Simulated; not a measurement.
# GdNi (Cmcm): the volume at zero pressure

Where does the pressure of GdNi (Cmcm) vanish?

Computed with an electronic-structure code (DFT r²SCAN, scalar-relativistic, plane waves, PAW, unless a step's input says otherwise).

**1. The starting structure**

Symmetry: Cmcm, No. 63, orthorhombic system. The conventional cell has a = 3.778 Å, b = 10.365 Å, c = 4.221 Å, α = 90.00°, β = 90.00°, γ = 90.00°. Around Gd (site symmetry m2m) lie 7 Ni at 2.90 to 2.99 Å. Around Ni (site symmetry m2m) lie 2 Ni at 2.58 Å and 7 Gd at 2.90 to 2.99 Å.

Coordinates:

```
Gd Ni
1.0
     1.88900   -5.18250    0.00000
     1.88900    5.18250    0.00000
     0.00000    0.00000    4.22100
Gd Ni
2 2
Direct
  0.86000 0.14000 0.25000
  0.14000 0.86000 0.75000
  0.57200 0.42800 0.25000
  0.42800 0.57200 0.75000
```

Starting moments: Gd 7.00; Ni 0.80 μB.

**2. First run, at the start cell**

input.yaml

```yaml
crystal:
  lattice:
    - [1.889, -5.1825, 0.0]
    - [1.889, 5.1825, 0.0]
    - [0.0, 0.0, 4.221]
  atoms:
    - { symbol: Gd, position: [0.86, 0.14, 0.25], spin: 7.0 }
    - { symbol: Gd, position: [0.14, 0.86, 0.75], spin: 7.0 }
    - { symbol: Ni, position: [0.572, 0.428, 0.25], spin: 0.8 }
    - { symbol: Ni, position: [0.428, 0.572, 0.75], spin: 0.8 }
basis:
  ecutwfc: 420
  ecutrho_ratio: 4
kpoints:
  mp_grid: { grid: [6, 6, 6] }
hamiltonian:
  xc: pbe
scf:
  occupations: { method: gaussian, width: 0.05 }
output:
  forces: true
  stress: true
  eigenvalues: true
  populations: true
magnetization:
  spin_polarized: true
relax:
  f_tol: 0.03
  max_steps: 60
  cell: { stress_tol: 0.3 }
```

Run with:

```console
dft run input.yaml --threads 4 --pin off --max-ram 10240MiB --backend cpu --events-out ev --progress --plain --runs-dir out
```

Log:

```text
Warning: RAYON_NUM_THREADS=4 ignored (pool sized by the plan → 4); use --threads N
Gd: projections on atomic orbitals take those of the free atom [Kr 4d10] 4f7 5s2 5p6 5d1 6s2, of charge +0.00 (hamiltonian.pseudopotentials.projection_atoms); the dataset's partial waves leave at most 2.5e-4 of an orbital's norm unspanned inside its sphere
Engine: dft, x86_64-unknown-linux-gnu
Pseudopotentials: kind: paw
Pseudopotential: Gd, paw, valence charge 18, recommended cutoff 420 eV (normal), Gd.paw
Pseudopotential: Ni, paw, valence charge 18, recommended cutoff 420 eV (normal), Ni.paw
Functional definition: PBE
  parameter kappa = 0.804
  parameter beta = 0.06672455060314922
  exchange = pbe_x(kappa = kappa, mu = beta*pi^2/3)
  correlation = pbe_c(beta = beta)
Crystal: 4 atoms, lattice volume = 82.645 Å³
Basis set: ecut = 420 eV, 1637 PW (Γ), exchange–correlation on 80×80×60 points (8 copies of the dense FFT grid, shifted against one another)
Bands: 53, of which v1, the nominal top of the filled ones, is band 36 counted from 1 (35 counted from 0)
Symmetry: 8 space group operations
Space group: Cmcm (ITA 63), of the structure as read, at distance tolerance 4.4e-5 Å
Magnetic group: BNS 63.457 (UNI 555), of the structure as read, at distance tolerance 4.4e-5 Å
k-points: 52 of 216
Non-local potential: Gd, projectors of the file, l = 0: 3, l = 1: 2, l = 2: 2, l = 3: 3
Non-local potential: Ni, projectors of the file, l = 0: 3, l = 1: 2, l = 2: 3, l = 3: 1
PAW form: soft (Blöchl's): semilocal exchange-correlation on the pseudo side does not see the compensation charge
PAW one-centre angular grid: Gd, 590 points (default); XC on 64 Gauss nodes
PAW one-centre angular grid: Ni, 590 points (default); XC on 64 Gauss nodes
Initial density: superposition of atomic densities (chi_scale 0.1, normalization cell)
Starting moments: Σ|m| = 15.6 μB on 4 of 4 sites
Initial wavefunctions: pseudopotential atomic-orbital guess
Functional: x = pbe(κ = 0.804, μ = 0.2195149727645171), c = pbe(β = 0.06672455060314922)
SCF iter   1: F=—  HF=-30341.881344 eV  |F-HF|=—  |Δ(HF+E_count)|=         —  Δρ=4.17e-2 (↑1.39e-2 ↓4.17e-2)  dr2=2.56e0  dr2_m=4.35e-1  M=14.922 μB ∫|m|=14.923 μB  β_m=0.30  ethr=3.10e-3  ⟨swp⟩=6.0  Hψ=18355  notcnv=0  defer=6
Mixer restart at iter 1: flushing history
preconditioner: auto → Kerker (q_TF=auto, 2.666 Å⁻¹)  [metal: Δε(μ)=0.003 eV  Ē_g=9.124 eV  σ=0.050 eV  W_gap=0.03  n_scr=26 (ndim 8)  ℏωp=29.5 eV  f_vac=0.000  D(μ)=3.25/eV (n_scr^D=26)]
spin=Collinear: Kerker preconditioning applied to the charge; magnetization (m = ρ↑ − ρ↓) channel mixes plain (no charge-response kernel on spin).
SCF iter   2: F=—  HF=-30343.203774 eV  |F-HF|=—  |Δ(HF+E_count)|=    1.32e0  Δρ=4.26e-2 (↑1.15e-2 ↓4.26e-2)  dr2=2.70e0  dr2_m=4.37e-1  M=14.828 μB ∫|m|=14.830 μB  β_m=0.65  ethr=3.10e-3  ⟨swp⟩=2.2  Hψ=7704  notcnv=0  defer=460
SCF iter   3: F=—  HF=-30345.023344 eV  |F-HF|=—  |Δ(HF+E_count)|=    1.82e0  Δρ=3.59e-2 (↑1.24e-2 ↓3.59e-2)  dr2=1.99e0  dr2_m=3.62e-1  M=14.658 μB ∫|m|=14.660 μB  β_m=0.39  ethr=3.10e-3  ⟨swp⟩=3.6  Hψ=9402  notcnv=0  defer=463
SCF iter   4: F=—  HF=-30345.488996 eV  |F-HF|=—  |Δ(HF+E_count)|=   4.66e-1  Δρ=1.87e-2 (↑9.06e-3 ↓1.87e-2)  dr2=5.89e-1  dr2_m=1.09e-1  M=14.553 μB ∫|m|=14.554 μB  β_m=0.66  ethr=2.76e-3  ⟨swp⟩=2.9  Hψ=8452  notcnv=0  defer=465
SCF iter   5: F=—  HF=-30345.226178 eV  |F-HF|=—  |Δ(HF+E_count)|=   2.63e-1  Δρ=2.24e-2 (↑2.24e-2 ↓1.82e-2)  dr2=9.25e-1  dr2_m=8.22e-3  M=14.432 μB ∫|m|=14.512 μB  β_m=0.73  ethr=8.18e-4  ⟨swp⟩=3.4  Hψ=11742  notcnv=0  defer=456
SCF iter   6: F=—  HF=-30345.460065 eV  |F-HF|=—  |Δ(HF+E_count)|=   2.34e-1  Δρ=1.49e-2 (↑1.49e-2 ↓1.15e-2)  dr2=4.39e-1  dr2_m=5.15e-3  M=14.461 μB ∫|m|=14.542 μB  β_m=0.86  ethr=8.18e-4  ⟨swp⟩=3.1  Hψ=9665  notcnv=0  defer=470
SCF iter   7: F=—  HF=-30345.520351 eV  |F-HF|=—  |Δ(HF+E_count)|=         —  Δρ=2.78e-3 (↑1.27e-3 ↓2.78e-3)  dr2=6.85e-3  dr2_m=4.80e-4  M=14.477 μB ∫|m|=14.583 μB  β_m=0.86  ethr=6.09e-4  ⟨swp⟩=2.5  Hψ=8229  notcnv=0  defer=470
Mixer restart at iter 7: flushing history
SCF iter   8: F=—  HF=-30345.525805 eV  |F-HF|=—  |Δ(HF+E_count)|=   5.45e-3  Δρ=4.82e-3 (↑4.82e-3 ↓3.85e-3)  dr2=4.02e-2  dr2_m=3.37e-4  M=14.477 μB ∫|m|=14.600 μB  β_m=0.86  ethr=9.51e-6  ⟨swp⟩=2.5  Hψ=11823  notcnv=0  defer=464
SCF iter   9: F=—  HF=-30345.519312 eV  |F-HF|=—  |Δ(HF+E_count)|=   6.49e-3  Δρ=6.64e-4 (↑6.64e-4 ↓2.10e-4)  dr2=4.04e-4  dr2_m=8.55e-5  M=14.481 μB ∫|m|=14.600 μB  β_m=0.93  ethr=9.51e-6  ⟨swp⟩=2.0  Hψ=10559  notcnv=0  defer=463
SCF iter  10: F=—  HF=-30345.519187 eV  |F-HF|=—  |Δ(HF+E_count)|=   1.25e-4  Δρ=7.72e-4 (↑7.72e-4 ↓6.10e-4)  dr2=1.35e-3  dr2_m=6.80e-6  M=14.483 μB ∫|m|=14.603 μB  β_m=0.93  ethr=5.60e-7  ⟨swp⟩=2.5  Hψ=10091  notcnv=0  defer=463
SCF iter  11: F=—  HF=-30345.518902 eV  |F-HF|=—  |Δ(HF+E_count)|=   2.85e-4  Δρ=8.55e-5 (↑8.55e-5 ↓7.59e-5)  dr2=1.98e-5  dr2_m=3.09e-7  M=14.486 μB ∫|m|=14.607 μB  β_m=0.93  ethr=5.60e-7  ⟨swp⟩=2.0  Hψ=9231  notcnv=0  defer=462
SCF iter  12: F=—  HF=-30345.518901 eV  |F-HF|=—  |Δ(HF+E_count)|=   9.19e-7  Δρ=1.20e-4 (↑1.06e-4 ↓1.20e-4)  dr2=3.32e-5  dr2_m=2.91e-7  M=14.488 μB ∫|m|=14.609 μB  β_m=0.97  ethr=2.76e-8  ⟨swp⟩=2.0  Hψ=9046  notcnv=0  defer=462
SCF iter  13: F=—  HF=-30345.518903 eV  |F-HF|=—  |Δ(HF+E_count)|=   1.51e-6  Δρ=4.12e-5 (↑2.89e-5 ↓4.12e-5)  dr2=2.87e-6  dr2_m=9.87e-8  M=14.489 μB ∫|m|=14.611 μB  β_m=0.98  ethr=2.76e-8  ⟨swp⟩=2.0  Hψ=6680  notcnv=0  defer=462
SCF iter  14: F=—  HF=-30345.518903 eV  |F-HF|=—  |Δ(HF+E_count)|=   3.77e-7  Δρ=1.16e-5 (↑1.16e-5 ↓6.62e-6)  dr2=9.23e-8  dr2_m=4.14e-8  M=14.491 μB ∫|m|=14.612 μB  β_m=0.99  ethr=3.99e-9  ⟨swp⟩=2.0  Hψ=7411  notcnv=0  defer=462
SCF iter  15: F=-30345.518903 eV  HF=-30345.518903 eV  |F-HF|=1.94e-8  |Δ(HF+E_count)|=   1.04e-7  Δρ=4.97e-6 (↑3.35e-6 ↓4.97e-6)  dr2=3.69e-8  dr2_m=3.43e-9  M=14.491 μB ∫|m|=14.613 μB  ethr=1.28e-10  ⟨swp⟩=11.2  Hψ=26495  notcnv=0
SCF 1 converged in 15 iterations: F = -30345.518903 eV  dr2 = 3.69e-8
relax step   1: F+E_penalty+E_count = -30345.51890332 eV  Δ(F+E_penalty+E_count) = +0.000e0 eV  max|allowed force component| = 1.193e-1 eV/Å  Δτ_max = 0.0000 Å  P = -0.104 GPa  Ω = 82.645 Å³  (15 SCF iters, dr2 threshold 1.00e-7 eV, accepted)
[... 20 lines left out ...]
relax step   2: F+E_penalty+E_count = -30345.50840149 eV  Δ(F+E_penalty+E_count) = +1.050e-2 eV  max|allowed force component| = 3.433e-1 eV/Å  Δτ_max = 0.0515 Å  P = -0.037 GPa  Ω = 83.135 Å³  energy of the carried Pulay correction = -1.129e-4 eV  (11 SCF iters, dr2 threshold 4.00e-7 eV, rejected (line search))
[... 20 lines left out ...]
relax step   3: F+E_penalty+E_count = -30345.52317680 eV  Δ(F+E_penalty+E_count) = -4.273e-3 eV  max|allowed force component| = 2.789e-2 eV/Å  Δτ_max = 0.0142 Å  P = +0.008 GPa  Ω = 82.724 Å³  energy of the carried Pulay correction = -1.829e-5 eV  (13 SCF iters, accepted)
[... 13 lines left out ...]
relax step   4: F+E_penalty+E_count = -30345.52413109 eV  Δ(F+E_penalty+E_count) = -9.543e-4 eV  max|allowed force component| = 1.541e-2 eV/Å  Δτ_max = 0.0062 Å  P = -0.226 GPa  Ω = 83.046 Å³  energy of the carried Pulay correction = -9.242e-5 eV  (8 SCF iters, dr2 threshold 2.89e-7 eV, accepted)
[... 15 lines left out ...]
relax step   5: F+E_penalty+E_count = -30345.52527075 eV  Δ(F+E_penalty+E_count) = -1.140e-3 eV  max|allowed force component| = 2.609e-2 eV/Å  Δτ_max = 0.0106 Å  P = +0.042 GPa  Ω = 82.895 Å³  energy of the carried Pulay correction = -5.778e-5 eV  (9 SCF iters, dr2 threshold 4.00e-7 eV, accepted)
[... 14 lines left out ...]
relax step   6: F+E_penalty+E_count = -30345.52535631 eV  Δ(F+E_penalty+E_count) = -8.556e-5 eV  max|allowed force component| = 2.607e-2 eV/Å  Δτ_max = 0.0000 Å  P = +0.047 GPa  Ω = 82.895 Å³  stress off target by 1.92e-1 GPa  SCF on the basis re-selected at this cell (its energy is not comparable with the rows above)  (9 SCF iters)
basis re-selected at this cell: Δ(F+E_penalty+E_count) = -8.556e-5 eV, ΔP = +0.004 GPa vs the last step (what re-selecting the basis moved, of the pressure what is left beyond the Pulay correction that the steps carried, after the strain that the cell walked since its last selection, with what the two solves' SCF thresholds leave and, on support functions, any second-order correction that the steps lacked; it is no measure of the basis error at this ecutwfc). This SCF's stress stands 1.92e-1 GPa from its target on what of the cell is left free (relax.cell.stress_tol is 3.00e-1 GPa) and its largest allowed force component is 2.61e-2 eV/Å (relax.f_tol is 3.00e-2 eV/Å): within both
SCF converged after 9 iterations
Magnetization: 14.4022 μB (43.2011 up, 28.7989 down)
Absolute magnetization: 14.5719 μB (∫|ρ↑−ρ↓|, with the PAW one-centre terms)
Spin contamination: 0.0531 ħ² per cell (⟨S²⟩ above its minimum at these occupations)
Per-site moments (μB) at R_I (Å): [(6.993114198698762, 1.1975413546715186), (6.993114198698757, 1.1975413546715186), (-0.03497106686462305, 1.0475924107067816), (-0.034971066864622175, 1.0475924107067816)]
Free energy (F): -30345.525356 eV
Harris-Foulkes:  -30345.525356 eV  (|F-HF|=3.64e-12)
Internal energy: -30345.520513 eV  (E = F + TS)
E sigma→0 (E₀):  -30345.522935 eV
Entropy (-TS):   -0.004843 eV (-1.211 meV/atom)
Fermi energy:    14.559051 eV
--- Per-component energies (eV) ---
  E_band       = -661.575387
  E_kinetic    = 1375.786202
  E_local      = -12597.878915  (includes V_loc(G=0)·N_el)
  E_nonlocal   = 1854.251508
  E_hartree    = 5350.582666
  E_xc         = -636.172707
  E_vxc        = -724.494307  (∫ρ·V_xc dr)
  E_paw        = -16164.477411  (= ΣΔE_a)
  E_vpaw       = -1270.406282  (= ΣTr[D̂ρ^β])
  E_aug_tail   = 0.001024  (compensation charges beyond the density's cutoff)
  E_ewald      = -9527.612880
  E_smearing   = -0.004843  (= −TS)
  E_closure    = -0.000000  (closes the sum)
  Σ components = -30345.525356   (vs F -30345.525356, Δ=0.00e0)
--- Forces (eV/Å), atoms counted from 1 ---
  atom   1  Gd     0.00000000     0.01380319     0.00000000
  atom   2  Gd     0.00000000    -0.01380319    -0.00000000
  atom   3  Ni     0.00000000    -0.02606840    -0.00000000
  atom   4  Ni     0.00000000     0.02606840     0.00000000
  max |Σ_I F_I| component: 6.94e-18 eV/Å
--- Stress (GPa, compression-positive) ---
       -0.020307       0.000000       0.000000
        0.000000       0.191863      -0.000000
        0.000000      -0.000000      -0.031297
  P = ⅓ Tr σ = 0.0468 GPa (0.468 kbar)
--- Band table (eV; the first three rows and the last of 104) ---
  k-point 0 ↑: bands = ["-88.3374", "-88.3289", "-48.7756", "-48.7493", "-48.7358", "-48.7270", "-48.7239", "-48.7161", "-30.3032", "-30.2415", "-8.0097", "-7.8234", "-7.6517", "-7.5600", "-7.5375", "-7.5099", "8.2125", "10.1313", "10.1508", "10.1594", "10.1628", "10.1786", "10.1798", "10.1909", "10.2027", "10.2197", "10.2242", "10.2321", "10.2390", "10.2399", "10.2528", "11.3200", "11.6802", "11.9662", "12.0919", "12.3272", "12.7902", "13.1467", "13.2461", "13.2533", "13.3604", "13.5376", "15.4336", "15.5053", "15.5620", "16.4147", "16.4431", "16.7770", "17.9381", "18.1240", "18.8242", "19.3091", "19.8336"]
[... 3 lines left out ...]
--- Relaxed structure (5 steps of the walk, 4 accepted, 1 SCFs on fresh bases) ---
  F+E_penalty+E_count = -30345.52535631 eV   max|allowed force component| = 2.607e-2 eV/Å   (the final SCF, on the basis selected at the relaxed cell)
  cell:  # Å, volume = 82.8953 Å³
    - [1.9219191881306172, -5.1946963773490635, 0.0]
    - [1.9219191881306172, 5.1946963773490635, 0.0]
    - [0.0, 0.0, 4.151497576156904]
  atoms:
    - { symbol: Gd, position: [0.860986009335464, 0.13901399066453618, 0.25000000000000006] }
    - { symbol: Gd, position: [0.13901399066453618, 0.860986009335464, 0.7500000000000001] }
    - { symbol: Ni, position: [0.5704175168774761, 0.4295824831225241, 0.25000000000000006] }
    - { symbol: Ni, position: [0.4295824831225241, 0.5704175168774761, 0.7500000000000001] }
--- Löwdin populations: 4 sites ---
  site symbol       q [e]    m [muB]
     0     Gd     18.0588     7.2389
     1     Gd     18.0588     7.2389
     2     Ni     17.7703    -0.0497
     3     Ni     17.7703    -0.0497
  spilling = 0.004746 (of n_electrons = 72.000000)
```

It took 50 s on 4 threads of Intel Xeon Platinum 8488C (Sapphire Rapids), shared host; peak memory 0.77 GiB.

Step by step:

```
step  energy from step 1 (meV/atom)  largest force component (eV/Å)  pressure (GPa)  volume (Å³/atom)
   1                            0.0                           0.119           -0.10            20.661
   2                            2.6                           0.343           -0.04            20.784
   3                           -1.1                           0.028            0.01            20.681
   4                           -1.3                           0.015           -0.23            20.761
   5                           -1.6                           0.026            0.04            20.724
   6                           -1.6                           0.026            0.05            20.724
```

Step 1 is the start. Step 2 was tried and not accepted. Step 6 repeats the geometry before it on a plane-wave basis chosen anew for the final cell, which leaves the energy as it was.

Result: volume 20.724 Å³/atom, pressure 0.05 GPa, metallic, moments in the atoms' spheres Gd 6.99 μB.

(Part 1 of 4 ends here.)
